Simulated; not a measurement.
**Na2AgAsF6: normal modes**

The task, for Na2AgAsF6: relax the cell and get the zone-centre phonons.

Method: DFT PBE+D3(BJ), scalar-relativistic, plane waves, PAW.

**1. The starting structure**

It takes space group Fm-3m (No. 225, cubic). Conventional cell: a = 8.838 Å, b = 8.838 Å, c = 8.838 Å, α = 90.00°, β = 90.00°, γ = 90.00°. Na (site symmetry -43m) has 12 F at 3.13 Å as nearest neighbours. Around Ag (site symmetry m-3m) lie 6 F at 2.37 Å. As (site symmetry m-3m) has 6 F at 2.05 Å as nearest neighbours. Around F (site symmetry 4mm) lie 1 As at 2.05 Å and 1 Ag at 2.37 Å.

As a file:

```cif
data_structure
_symmetry_space_group_name_H-M 'Fm-3m'
_symmetry_Int_Tables_number 225
_cell_length_a 8.8378
_cell_length_b 8.8378
_cell_length_c 8.8378
_cell_angle_alpha 90.000
_cell_angle_beta 90.000
_cell_angle_gamma 90.000
_cell_volume 690.30
loop_
_atom_site_label
_atom_site_type_symbol
_atom_site_symmetry_multiplicity
_atom_site_Wyckoff_symbol
_atom_site_fract_x
_atom_site_fract_y
_atom_site_fract_z
_atom_site_occupancy
Na1 Na 8 c 0.25000 0.25000 0.75000 1
Ag1 Ag 4 b 0.50000 0.00000 0.00000 1
As1 As 4 a 0.00000 0.00000 0.00000 1
F1 F 24 e 0.23159 0.00000 0.00000 1
```

Source of the structure: the Materials Project (structure only).

**2. Probe: one point at the start**

input.yaml

```yaml
crystal:
  lattice:
    - [0.0, 4.41891, 4.41891]
    - [4.41891, 0.0, 4.41891]
    - [4.41891, 4.41891, 0.0]
  atoms:
    - { symbol: Na, position: [0.75, 0.75, 0.75] }
    - { symbol: Na, position: [0.25, 0.25, 0.25] }
    - { symbol: Ag, position: [0.5, 0.5, 0.5] }
    - { symbol: As, position: [0.0, 0.0, 0.0] }
    - { symbol: F, position: [0.768413, 0.231587, 0.231587] }
    - { symbol: F, position: [0.231587, 0.231587, 0.768413] }
    - { symbol: F, position: [0.231587, 0.768413, 0.768413] }
    - { symbol: F, position: [0.231587, 0.768413, 0.231587] }
    - { symbol: F, position: [0.768413, 0.231587, 0.768413] }
    - { symbol: F, position: [0.768413, 0.768413, 0.231587] }
basis:
  ecutwfc: 420
kpoints:
  mp_grid: { grid: [4, 4, 4] }
hamiltonian:
  xc: pbe
  dispersion: d3bj
scf:
  occupations: { method: gaussian, width: 0.1 }
output:
  forces: true
  stress: true
  eigenvalues: true
```

Launch:

```bash
dft run input.yaml --threads 2 --pin off --max-ram 5120MiB --backend cpu --events-out ev --progress --plain --runs-dir out
```

Standard output (excerpt; [...] marks lines left out):

```text
Warning: RAYON_NUM_THREADS=2 ignored (pool sized by the plan → 2); use --threads N
[...]
Pseudopotentials: kind: paw
Pseudopotential: Na, paw, valence charge 9, recommended cutoff 420 eV (normal), Na.paw
Pseudopotential: Ag, paw, valence charge 19, recommended cutoff 420 eV (normal), Ag.paw
Pseudopotential: As, paw, valence charge 15, recommended cutoff 420 eV (normal), As.paw
Pseudopotential: F, paw, valence charge 7, recommended cutoff 420 eV (normal), F.paw
Functional definition: PBE
[...]
Crystal: 10 atoms, lattice volume = 172.574 Å³
Basis set: ecut = 420 eV, 3383 PW (Γ), exchange–correlation on 90×90×90 points (8 copies of the dense FFT grid, shifted against one another)
[...]
E sigma→0 (E₀):  -20273.866246 eV
Fermi energy:    5.285994 eV
[...]
--- Forces (eV/Å), atoms counted from 1 ---
  atom   1  Na     0.00000000    -0.00000000    -0.00000000
  atom   2  Na     0.00000000    -0.00000000    -0.00000000
  atom   3  Ag     0.00000000    -0.00000000     0.00000000
  atom   4  As     0.00000000    -0.00000000    -0.00000000
  atom   5  F     -0.00418096    -0.00000000    -0.00000000
  atom   6  F     -0.00000000    -0.00000000    -0.00418096
  atom   7  F      0.00418096     0.00000000     0.00000000
  atom   8  F      0.00000000    -0.00418096     0.00000000
[...]
--- Stress (GPa, compression-positive) ---
       -0.975508      -0.000000      -0.000000
       -0.000000      -0.975508      -0.000000
       -0.000000       0.000000      -0.975508
  P = ⅓ Tr σ = -0.9755 GPa (-9.755 kbar)
--- Band table (eV; the first three rows and the last of 8) ---
[...]
```

Wall time 1.3 s (2 threads of INTEL XEON PLATINUM 8581C at 2.30GHz (Emerald Rapids), shared host); peak memory 0.57 GiB.

Read-out: pressure -1.0 GPa, largest force 0.00 eV/Å, gap on this mesh 1.93 eV. By this gap the next run takes a mesh of 6×6×6 and a smearing of 0.02 eV.

(Continued in part 2 of 3.)
